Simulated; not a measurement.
# SrAlGeH: a jump into a vacancy on the Al sites, part 4 of 4

This session takes SrAlGeH and sets out to estimate the barrier for vacancy migration on the Al sites.

DFT PBE, scalar-relativistic, plane waves, PAW.

### 7 The nudged elastic band

The two relaxed ends go in as crystal.atoms and final_atoms; 7 inner images and the ends make 9 in all. The order of the saddle is not checked (order_check: false).

input.yaml

```yaml
crystal:
  lattice:
    - [6.4051656768, -3.6980241277, 0.0]
    - [0.0, 7.3960482554, 0.0]
    - [0.0, 0.0, 9.9468484961]
  atoms:
    - { symbol: Sr, position: [0.0076186537, 0.340951987, 0.0045070352] }
    - { symbol: Sr, position: [0.0098093315, 0.3431426648, 0.5106758298] }
    - { symbol: Sr, position: [0.659048013, 0.6666666667, 0.0045070352] }
    - { symbol: Sr, position: [0.6568573352, 0.6666666667, 0.5106758298] }
    - { symbol: Sr, position: [0.3333333333, 0.9923813463, 0.0045070352] }
    - { symbol: Sr, position: [0.3333333333, 0.9901906685, 0.5106758298] }
    - { symbol: Al, position: [0.3333333333, 0.6666666667, 0.7599787759] }
    - { symbol: Al, position: [0.0, 0.0, 0.2277983201] }
    - { symbol: Al, position: [0.0, 0.0, 0.7338301276] }
    - { symbol: Al, position: [0.6666666667, 0.3333333333, 0.2277983201] }
    - { symbol: Al, position: [0.6666666667, 0.3333333333, 0.7338301276] }
    - { symbol: Ge, position: [0.3333333333, 0.3517685652, 0.2800975835] }
    - { symbol: Ge, position: [0.3333333333, 0.3268640256, 0.7803397704] }
    - { symbol: Ge, position: [0.0184352318, 0.6666666667, 0.2800975835] }
    - { symbol: Ge, position: [-0.0064693077, 0.6666666667, 0.7803397704] }
    - { symbol: Ge, position: [0.6482314348, 0.9815647682, 0.2800975835] }
    - { symbol: Ge, position: [0.6731359744, 1.0064693077, 0.7803397704] }
    - { symbol: H, position: [0.0, 0.0, 0.0507262171] }
    - { symbol: H, position: [0.0, 0.0, 0.55758587] }
    - { symbol: H, position: [0.6666666667, 0.3333333333, 0.0507262171] }
    - { symbol: H, position: [0.6666666667, 0.3333333333, 0.55758587] }
    - { symbol: H, position: [0.3333333333, 0.6666666667, -0.0442638622] }
    - { symbol: H, position: [0.3333333333, 0.6666666667, 0.5759939496] }
basis:
  ecutwfc: 420
kpoints:
  mp_grid: { grid: [6, 6, 2] }
hamiltonian:
  xc: pbe
scf:
  occupations: { method: gaussian, width: 0.05 }
output:
  forces: true
neb:
  images: 7
  f_tol: 0.05
  max_iterations: 5
  order_check: false
  final_atoms:
    - { symbol: Sr, position: [-0.0076183651, 0.3333333333, 0.0045070182] }
    - { symbol: Sr, position: [-0.0098095944, 0.3333333333, 0.5106758712] }
    - { symbol: Sr, position: [0.6666666667, 0.6590483016, 0.0045070182] }
    - { symbol: Sr, position: [0.6666666667, 0.6568570723, 0.5106758712] }
    - { symbol: Sr, position: [0.3409516984, 1.0076183651, 0.0045070182] }
    - { symbol: Sr, position: [0.3431429277, 1.0098095944, 0.5106758712] }
    - { symbol: Al, position: [0.3333333333, 0.6666666667, 0.7338299969] }
    - { symbol: Al, position: [0.0, 0.0, 0.2277983813] }
    - { symbol: Al, position: [0.0, 0.0, 0.7338299969] }
    - { symbol: Al, position: [1.3333333333, 0.6666666667, 0.2277983813] }
    - { symbol: Al, position: [0.6666666667, 0.3333333333, 0.7599790276] }
    - { symbol: Ge, position: [0.3517687401, 0.3333333333, 0.280097226] }
    - { symbol: Ge, position: [0.3268639688, 0.3333333333, 0.7803398937] }
    - { symbol: Ge, position: [-0.0184354068, 0.6482312599, 0.280097226] }
    - { symbol: Ge, position: [0.0064693645, 0.6731360312, 0.7803398937] }
    - { symbol: Ge, position: [0.6666666667, 1.0184354068, 0.280097226] }
    - { symbol: Ge, position: [0.6666666667, 0.9935306355, 0.7803398937] }
    - { symbol: H, position: [0.0, 0.0, 0.0507262407] }
    - { symbol: H, position: [0.0, 0.0, 0.5575857363] }
    - { symbol: H, position: [0.6666666667, 0.3333333333, -0.0442634971] }
    - { symbol: H, position: [0.6666666667, 0.3333333333, 0.5759943215] }
    - { symbol: H, position: [0.3333333333, 0.6666666667, 0.0507262407] }
    - { symbol: H, position: [0.3333333333, 0.6666666667, 0.5575857363] }
  climbing: false
```

Launch:

```sh
> dft run input.yaml --threads 4 --pin off --max-ram 9216MiB --backend cpu --events-out ev --progress --plain --runs-dir out
```

The program printed:

```text
Warning: neb: disabling space-group detection — the band's intermediate images generally break the endpoint symmetry, so no spatial operation reduces the k-mesh or symmetrises the density, except that a semilocal band can use its path's symmetry ahead of convergence; time reversal is kept, so that k and −k are solved as one point where they differ and the mesh holds both, and exact exchange and, on two spinor components, a DFT+U term hold to it where the run has them: on two components no moment then forms, and a state that bears one, which a typed moment (crystal.atoms[].spin; refused beside efield: under a hybrid functional) reaches, can lie lower, under hf by electronvolts; crystal.symmetry.detect: false (a key that needs symmetry detection or time reversal refuses this as the deck is read) with time_reversal: false beside it drops time reversal too
Warning: RAYON_NUM_THREADS=4 ignored (pool sized by the plan → 4); use --threads N
Engine: dft, x86_64-unknown-linux-gnu
Pseudopotentials: kind: paw
Pseudopotential: Sr, paw, valence charge 10, recommended cutoff 420 eV (normal), Sr.paw
Pseudopotential: Al, paw, valence charge 3, recommended cutoff 420 eV (normal), Al.paw
Pseudopotential: Ge, paw, valence charge 14, recommended cutoff 420 eV (normal), Ge.paw
Pseudopotential: H, paw, valence charge 1, recommended cutoff 420 eV (normal), H.paw
Functional definition: PBE
  parameter kappa = 0.804
  parameter beta = 0.06672455060314922
  exchange = pbe_x(kappa = kappa, mu = beta*pi^2/3)
  correlation = pbe_c(beta = beta)
parallel-image band execution: 2 concurrent image workers
NEB image 0
Crystal: 23 atoms, lattice volume = 471.211 Å³
Basis set: ecut = 420 eV, 9261 PW (Γ), exchange–correlation on 100×100×144 points (8 copies of the dense FFT grid, shifted against one another)
Bands: 106, of which v1, the nominal top of the filled ones, is band 83 counted from 1 (82 counted from 0)
Symmetry: 1 space group operations
k-points: 40 of 72 (time reversal used)
Non-local potential: Sr, projectors of the file, l = 0: 3, l = 1: 2, l = 2: 2
Non-local potential: Al, projectors of the file, l = 0: 2, l = 1: 2, l = 2: 1
Non-local potential: Ge, projectors of the file, l = 0: 2, l = 1: 2, l = 2: 3, l = 3: 1
Non-local potential: H, projectors of the file, l = 0: 2, l = 1: 1
PAW form: soft (Blöchl's): semilocal exchange-correlation on the pseudo side does not see the compensation charge
PAW one-centre angular grid: Sr, 110 points (default); XC on 64 Gauss nodes
PAW one-centre angular grid: Al, 110 points (default); XC on 64 Gauss nodes
PAW one-centre angular grid: Ge, 590 points (default); XC on 64 Gauss nodes
PAW one-centre angular grid: H, 110 points (default); XC on 64 Gauss nodes
Initial density: superposition of atomic densities (neutral atoms: chi_scale 0, normalization atom), corrected by the library's trained network
Initial wavefunctions: pseudopotential atomic-orbital guess
Functional: x = pbe(κ = 0.804, μ = 0.2195149727645171), c = pbe(β = 0.06672455060314922)
SCF iter   1: F=—  HF=-49827.505320 eV  |F-HF|=—  |Δ(HF+E_count)|=         —  Δρ=3.42e-3  dr2=3.00e-1  ethr=1.77e-3  ⟨swp⟩=8.8  Hψ=20738  notcnv=0  defer=322
preconditioner: auto → Kerker (q_TF=auto, 2.291 Å⁻¹)  [metal: Δε(μ)=0.013 eV  Ē_g=6.806 eV  σ=0.050 eV  W_gap=0.14  n_scr=96 (ndim 8)  ℏωp=12.9 eV  f_vac=0.000  D(μ)=5.45/eV (n_scr^D=22)]
SCF iter   2: F=—  HF=-49827.482431 eV  |F-HF|=—  |Δ(HF+E_count)|=   2.29e-2  Δρ=2.21e-3  dr2=1.56e-1  ethr=1.82e-4  ⟨swp⟩=1.2  Hψ=4902  notcnv=0  defer=503
SCF iter   3: F=—  HF=-49827.463189 eV  |F-HF|=—  |Δ(HF+E_count)|=   1.92e-2  Δρ=1.10e-3  dr2=1.27e-2  ethr=9.45e-5  ⟨swp⟩=2.3  Hψ=6332  notcnv=0  defer=503
SCF iter   4: F=—  HF=-49827.457905 eV  |F-HF|=—  |Δ(HF+E_count)|=   5.28e-3  Δρ=5.25e-4  dr2=4.99e-3  ethr=7.67e-6  ⟨swp⟩=2.0  Hψ=5910  notcnv=0  defer=503
SCF iter   5: F=—  HF=-49827.457250 eV  |F-HF|=—  |Δ(HF+E_count)|=   6.54e-4  Δρ=2.23e-4  dr2=8.14e-4  ethr=3.03e-6  ⟨swp⟩=2.5  Hψ=5256  notcnv=0  defer=503
SCF iter   6: F=—  HF=-49827.457087 eV  |F-HF|=—  |Δ(HF+E_count)|=   1.63e-4  Δρ=8.15e-5  dr2=8.24e-5  ethr=4.93e-7  ⟨swp⟩=2.0  Hψ=6039  notcnv=0  defer=503
SCF iter   7: F=—  HF=-49827.457162 eV  |F-HF|=—  |Δ(HF+E_count)|=   7.42e-5  Δρ=4.49e-5  dr2=1.09e-5  ethr=4.99e-8  ⟨swp⟩=2.0  Hψ=7306  notcnv=0  defer=663
SCF iter   8: F=—  HF=-49827.457151 eV  |F-HF|=—  |Δ(HF+E_count)|=   1.02e-5  Δρ=1.65e-5  dr2=2.37e-6  ethr=6.61e-9  ⟨swp⟩=2.0  Hψ=6643  notcnv=0  defer=663
SCF iter   9: F=—  HF=-49827.457151 eV  |F-HF|=—  |Δ(HF+E_count)|=   4.59e-8  Δρ=5.22e-6  dr2=3.52e-7  ethr=1.44e-9  ⟨swp⟩=2.0  Hψ=6645  notcnv=0  defer=663
SCF iter  10: F=-49827.457151 eV  HF=-49827.457151 eV  |F-HF|=2.20e-8  |Δ(HF+E_count)|=   6.56e-9  Δρ=1.38e-6  dr2=3.71e-8  ethr=6.06e-11  ⟨swp⟩=5.0  Hψ=13190  notcnv=0
SCF 1 converged in 10 iterations: F = -49827.457151 eV  dr2 = 3.71e-8
NSCF: frozen V_eff on 40 k-points
NEB image 8
[... 10 lines left out ...]
SCF 2 converged in 10 iterations: F = -49827.457151 eV  dr2 = 3.59e-8
NSCF: frozen V_eff on 40 k-points
NEB end point (image 0): max|allowed force component| = 1.091e-2 eV/Å (the criterion of neb.relax_end_points is 1.000e-2)
NEB end point (image 8): max|allowed force component| = 1.090e-2 eV/Å (the criterion of neb.relax_end_points is 1.000e-2)
NEB image 1
[... 11 lines left out ...]
SCF 3 converged in 10 iterations: F = -49826.289264 eV  dr2 = 4.30e-8
NEB image 2
[... 11 lines left out ...]
SCF 4 converged in 10 iterations: F = -49820.696058 eV  dr2 = 2.54e-8
NEB image 3
[... 11 lines left out ...]
SCF 5 converged in 10 iterations: F = -49808.250626 eV  dr2 = 1.12e-8
NEB image 4
[... 12 lines left out ...]
SCF 6 converged in 11 iterations: F = -49799.454568 eV  dr2 = 4.95e-8
NEB image 5
[... 10 lines left out ...]
SCF 7 converged in 10 iterations: F = -49808.250622 eV  dr2 = 1.13e-8
NEB image 6
[... 10 lines left out ...]
SCF 8 converged in 10 iterations: F = -49820.696055 eV  dr2 = 2.54e-8
NEB image 7
[... 10 lines left out ...]
SCF 9 converged in 10 iterations: F = -49826.289263 eV  dr2 = 4.41e-8
NEB iter   1: max|band force component| = 7.639e1 eV/Å  barrier→ = 28.0026 eV  barrier← = 28.0026 eV  Δτ_max = 0.2000 Å  (91 SCF iters)
[... from here on, the SCF cycles and remarks between the steps are left out, and one step in 2 is shown ...]
NEB iter   2: max|band force component| = 3.004e1 eV/Å  barrier→ = 11.5679 eV  barrier← = 11.5679 eV  Δτ_max = 0.1997 Å  (71 SCF iters)
NEB iter   4: max|band force component| = 7.195e0 eV/Å  barrier→ = 3.4036 eV  barrier← = 3.4036 eV  Δτ_max = 0.2000 Å  (73 SCF iters)
NEB iter   5: max|band force component| = 3.299e0 eV/Å  barrier→ = 2.5286 eV  barrier← = 2.5286 eV  Δτ_max = 0.1985 Å  (73 SCF iters)
Step failed. What follows is not a result of the run: it is the report of the last solve that finished, which converged after 9 SCF iterations.
Free energy (F): -49826.881613 eV
Harris-Foulkes:  -49826.881613 eV  (|F-HF|=1.89e-10)
Internal energy: -49826.874542 eV  (E = F + TS)
E sigma→0 (E₀):  -49826.878078 eV
Entropy (-TS):   -0.007071 eV (-0.307 meV/atom)
Fermi energy:    6.871050 eV
--- Per-component energies (eV) ---
  E_band       = -1515.340676
  E_kinetic    = 2332.011726
  E_local      = -20110.491314  (includes V_loc(G=0)·N_el)
  E_nonlocal   = 3775.286488
  E_hartree    = 8099.250939
  E_xc         = -1745.621008
  E_vxc        = -1574.090134  (∫ρ·V_xc dr)
  E_paw        = -30622.534520  (= ΣΔE_a)
  E_vpaw       = -2136.547174  (= ΣTr[D̂ρ^β])
  E_aug_tail   = -0.005367  (compensation charges beyond the density's cutoff)
  E_ewald      = -11554.771487
  E_smearing   = -0.007071  (= −TS)
  E_closure    = 0.000000  (closes the sum)
  Σ components = -49826.881613   (vs F -49826.881613, Δ=0.00e0)
--- Forces (eV/Å), atoms counted from 1 ---
  atom   1  Sr    -0.07849488     0.04780831     0.50526795
  atom   2  Sr     0.02296133     0.04396348    -0.53294160
  atom   3  Sr    -0.07195087     0.04412775     0.19179158
  atom   4  Sr     0.02397207    -0.00263563    -0.06732646
  atom   5  Sr    -0.16182362     0.03344944     0.19684352
  atom   6  Sr    -0.22710877     0.09761263     0.06862761
  atom   7  Al     0.06578659     0.08658959    -0.17854112
  atom   8  Al    -0.02410601    -0.10144607     0.02932489
  atom   9  Al     0.01472767    -0.12748877    -0.09062294
  atom  10  Al     1.32784397    -0.01394594    -0.30442427
  atom  11  Al    -0.10780378     0.11734271     0.09728371
  atom  12  Ge    -0.00275893    -0.07518775     0.08716304
  atom  13  Ge     0.01770032     0.03510646    -0.17481370
  atom  14  Ge    -0.43549112     0.00920118     0.21591174
  atom  15  Ge     0.09012779     0.11147254    -0.17330466
  atom  16  Ge    -0.10855215    -0.24509512    -0.05001614
  atom  17  Ge    -0.07939360    -0.06956281    -0.21000872
  atom  18  H     -0.05582373     0.00914651    -0.00027799
  atom  19  H     -0.03217206     0.04330638     0.05640834
  atom  20  H     -0.02428399     0.00004090    -0.04939266
  atom  21  H     -0.01517452    -0.01729471    -0.09023635
  atom  22  H     -0.09862714    -0.00345666     0.58129666
  atom  23  H     -0.03956590    -0.02306908    -0.10807018
  max |Σ_I F_I| component: 5.77e-5 eV/Å
--- Band table (eV; the first three rows and the last of 40) ---
[... 4 lines left out ...]
End of that report.
this run last wrote the band of iteration 5 to <dir>
Error: NEB band did not converge after 5 iterations: max|band force component| = 3.30e0 eV/Å (threshold 5.0e-2); raise `neb.max_iterations` in a new run, which can start from the last band evaluated (`neb.initial_path`, with `crystal.atoms` and `neb.final_atoms` set to its first and last images), add images, or start from endpoints closer to local minima. Where this run's directory can be resumed (`checkpoint.write`), a resume goes on for up to `neb.max_iterations` more; to start a new run from the last band, take its images' positions from the `neb_iteration` event of iteration 5 (`data.images[].positions_ang`), in the event stream of the run that computed that iteration (not this run's, if it was resumed behind it). With `checkpoint.write`, `steps/00-neb/state/checkpoint.json` in the run directory holds the last saved band, under `neb.evaluated.images[].positions_ang` (a band under a hybrid functional on support functions is neither saved nor resumed: `neb.initial_path` says where its path is): check the last entry of `neb.iterations` there, which is earlier than 5 if that iteration was not saved or its write failed. If the band's step has no `state` directory and holds `state.next`, a write was cut short, and the file is under `state.next` instead (behind a loss of power it can be under `state.prev`)
this run wrote the band of iteration 5 to <dir> as well, whether or not its events were kept: a new run's `neb.initial_path` can list its `images[].positions_ang`
a run's events are kept only if it was started with --events-out <file>, and are in that file
```

Wall time 21 min (4 threads of Intel Xeon 6975P-C (Granite Rapids), shared host); peak memory 7.6 GiB.

The run did not end at a result.

### 8 The path

By iteration (highest image above the first end):

| iteration | largest band force (eV/Å) | highest image (eV) |
| --- | --- | --- |
| 1 | 76.392 | 28.003 |
| 2 | 30.042 | 11.568 |
| 3 | 15.543 | 6.030 |
| 4 | 7.195 | 3.404 |
| 5 | 3.299 | 2.529 |

The last band, not converged; the path length counts the moves of all atoms, and energies start from image 0:

| image | path (Å) | energy (eV) | atom 10: x, y, z (Å) |
| --- | --- | --- | --- |
| 0 | 0.000 | 0.000 | 4.27, 0.00, 2.27 |
| 1 | 0.750 | 0.576 | 4.69, -0.05, 2.16 |
| 2 | 1.500 | 1.653 | 5.17, -0.32, 2.36 |
| 3 | 2.251 | 2.529 | 5.74, -0.53, 2.58 |
| 4 | 3.001 | 2.435 | 6.41, -0.55, 2.60 |
| 5 | 3.751 | 2.529 | 7.07, -0.53, 2.58 |
| 6 | 4.501 | 1.653 | 7.64, -0.32, 2.36 |
| 7 | 5.252 | 0.576 | 8.12, -0.05, 2.16 |
| 8 | 6.002 | 0.000 | 8.54, 0.00, 2.27 |

The highest image, positions (Å) and true forces (eV/Å):

```xyz
23
Lattice="6.405 -3.698 0.000 0.000 7.396 0.000 0.000 0.000 9.947" Properties=species:S:1:pos:R:3:forces:R:3 pbc="T T T" image=3
Sr    0.023    2.408   -0.287    0.162    0.021    0.302
Sr    0.039    2.482    5.499    0.066    0.012   -0.230
Sr    4.212    2.388    0.099    0.089    0.042    0.239
Sr    4.156    2.410    5.031    0.148    0.093    0.116
Sr    2.176    6.091    0.067    0.072    0.067    0.266
Sr    2.218    6.112    5.097   -0.046    0.086    0.095
Al    2.169    3.669    7.586    0.179    0.059    0.117
Al    0.020    0.305    2.226    0.054   -0.427   -0.026
Al   -0.004   -0.077    7.289   -0.023   -0.280    0.217
Al    5.736   -0.531    2.583    0.147   -0.947   -0.369
Al    4.266   -0.024    7.585   -0.146    0.102    0.183
Ge    2.060    1.659    2.696   -0.098    0.211   -0.034
Ge    2.103    1.158    7.766    0.060   -0.060   -0.298
Ge    0.068    5.173    2.764    1.147    2.796    0.217
Ge    0.018    4.923    7.803   -0.060    0.190   -0.236
Ge    4.287    5.186    2.789   -1.699   -1.895    0.082
Ge    4.313    4.870    7.772   -0.023   -0.049   -0.262
H    -0.014    0.016    0.444   -0.028   -0.006    0.129
H    -0.007   -0.049    5.567    0.011    0.032   -0.073
H     4.307   -0.020   -0.400   -0.061   -0.078   -0.081
H     4.287   -0.012    5.800    0.010    0.002   -0.207
H     2.141    3.650   -0.473    0.017    0.004    0.040
H     2.134    3.684    5.796    0.024    0.023   -0.187
```

### 9 What came out

What follows sums up all 4 parts.

| quantity | value |
| --- | --- |
| half-way point above the relaxed vacancy | 1.87 eV |
| straight-line midpoint, unrelaxed | 28.00 eV |
| band | not converged after 5 iterations |

What this shows: The half-way point lies 1.87 eV above the relaxed vacancy, with the atom 1.02 Å off the straight line; that is the barrier if the point is a first-order saddle. The band did not converge, so it gives no barrier. A cell of 23 atoms lets the vacancy feel its images, so the value is not converged with size. Where forces pass 15 eV/Å atoms stand far too close, the PAW spheres overlap strongly and those numbers are rough.
